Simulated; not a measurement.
# Ca3Ga8: one candidate structure

Aim: relax Ca3Ga8 from this start, structure listed in a database for this formula (Immm, No. 71), and see where it ends.

Program: an electronic-structure code. Level of theory: DFT PBE, scalar-relativistic, plane waves, PAW. These are calculated values, not measurements.

### 1 The starting structure

It takes space group Immm (No. 71, orthorhombic). Conventional cell: a = 4.268 Å, b = 4.298 Å, c = 25.509 Å, α = 90.00°, β = 90.00°, γ = 90.00°. Ca (site symmetry mmm) is surrounded by 12 Ga at 3.23 to 3.27 Å. Around Ca (site symmetry mm2) lie 14 Ga at 3.24 to 3.42 Å. Ga (site symmetry mm2) is surrounded by 4 Ga at 2.61 to 2.63 Å. Ga (site symmetry mm2) has 3 Ga at 2.44 to 2.46 Å as nearest neighbours. Ga (site symmetry mm2) is surrounded by 5 Ga at 2.46 to 2.63 Å.

Structure file:

```cif
data_structure
_symmetry_space_group_name_H-M 'Immm'
_symmetry_Int_Tables_number 71
_cell_length_a 4.2679
_cell_length_b 4.2978
_cell_length_c 25.5093
_cell_angle_alpha 90.000
_cell_angle_beta 90.000
_cell_angle_gamma 90.000
_cell_volume 467.91
loop_
_atom_site_label
_atom_site_type_symbol
_atom_site_symmetry_multiplicity
_atom_site_Wyckoff_symbol
_atom_site_fract_x
_atom_site_fract_y
_atom_site_fract_z
_atom_site_occupancy
Ca1 Ca 2 a 0.00000 0.00000 0.00000 1
Ca2 Ca 4 j 0.50000 0.00000 0.85421 1
Ga1 Ga 4 i 0.50000 0.50000 0.75036 1
Ga2 Ga 4 i 0.50000 0.50000 0.95174 1
Ga3 Ga 4 j 0.50000 0.00000 0.59456 1
Ga4 Ga 4 j 0.50000 0.00000 0.69100 1
```

### 2 Quick check of gap, pressure and forces

Contents of input.yaml:

```yaml
crystal:
  lattice:
    - [-2.1339416898, 2.1489051041, 12.7546586923]
    - [2.1339416898, -2.1489051041, 12.7546586923]
    - [2.1339416898, 2.1489051041, -12.7546586923]
  atoms:
    - { symbol: Ca, position: [0.0, 0.0, 0.0] }
    - { symbol: Ca, position: [0.85421031, 0.35421031, 0.5] }
    - { symbol: Ca, position: [0.14578969, 0.64578969, 0.5] }
    - { symbol: Ga, position: [0.25035604, 0.25035604, 0.0] }
    - { symbol: Ga, position: [0.74964396, 0.74964396, 0.0] }
    - { symbol: Ga, position: [0.45174216, 0.45174216, 0.0] }
    - { symbol: Ga, position: [0.54825784, 0.54825784, 0.0] }
    - { symbol: Ga, position: [0.59456226, 0.09456226, 0.5] }
    - { symbol: Ga, position: [0.40543774, 0.90543774, 0.5] }
    - { symbol: Ga, position: [0.69100162, 0.19100162, 0.5] }
    - { symbol: Ga, position: [0.30899838, 0.80899838, 0.5] }
basis:
  ecutwfc: 420
kpoints:
  mp_grid: { grid: [6, 6, 6] }
hamiltonian:
  xc: pbe
scf:
  occupations: { method: gaussian, width: 0.1 }
  lower_state_search: "off"
output:
  forces: true
  stress: true
  eigenvalues: true
```

The run is started by

```bash
$ dft run input.yaml --threads 4 --pin off --max-ram 10240MiB --backend cpu --events-out ev --progress --plain --runs-dir out
```

Standard output, cut to the lines that bear on the results:

```text
[...]
SCF converged after 9 iterations
Free energy (F): -35719.518075 eV
[...]
E sigma→0 (E₀):  -35719.506646 eV
Entropy (-TS):   -0.022859 eV (-2.078 meV/atom)
Fermi energy:    9.019172 eV
[...]
--- Forces (eV/Å), atoms counted from 1 ---
  atom   1  Ca     0.00000000     0.00000000    -0.00000000
  atom   2  Ca     0.00000000     0.00000000    -0.01410365
  atom   3  Ca     0.00000000     0.00000000     0.01410365
  atom   4  Ga     0.00000000     0.00000000    -0.06287126
  atom   5  Ga     0.00000000     0.00000000     0.06287126
  atom   6  Ga     0.00000000     0.00000000     0.01551958
  atom   7  Ga     0.00000000     0.00000000    -0.01551958
  atom   8  Ga     0.00000000     0.00000000     0.03239443
[...]
--- Stress (GPa, compression-positive) ---
        2.384617       0.000000       0.000000
        0.000000       1.253422       0.000000
        0.000000       0.000000       2.003323
  P = ⅓ Tr σ = 1.8805 GPa (18.805 kbar)
--- Band table (eV; the first three rows and the last of 46) ---
[...]
```

Run time: 14 s. Hardware: 4 threads of Arm Neoverse V1, shared host; peak memory 1.1 GiB.

From the probe: pressure 1.9 GPa, largest force 0.06 eV/Å, gap on this mesh none (metal). By this gap the next run takes a mesh of 12×12×12.

(Continued in part 2 of 3.)
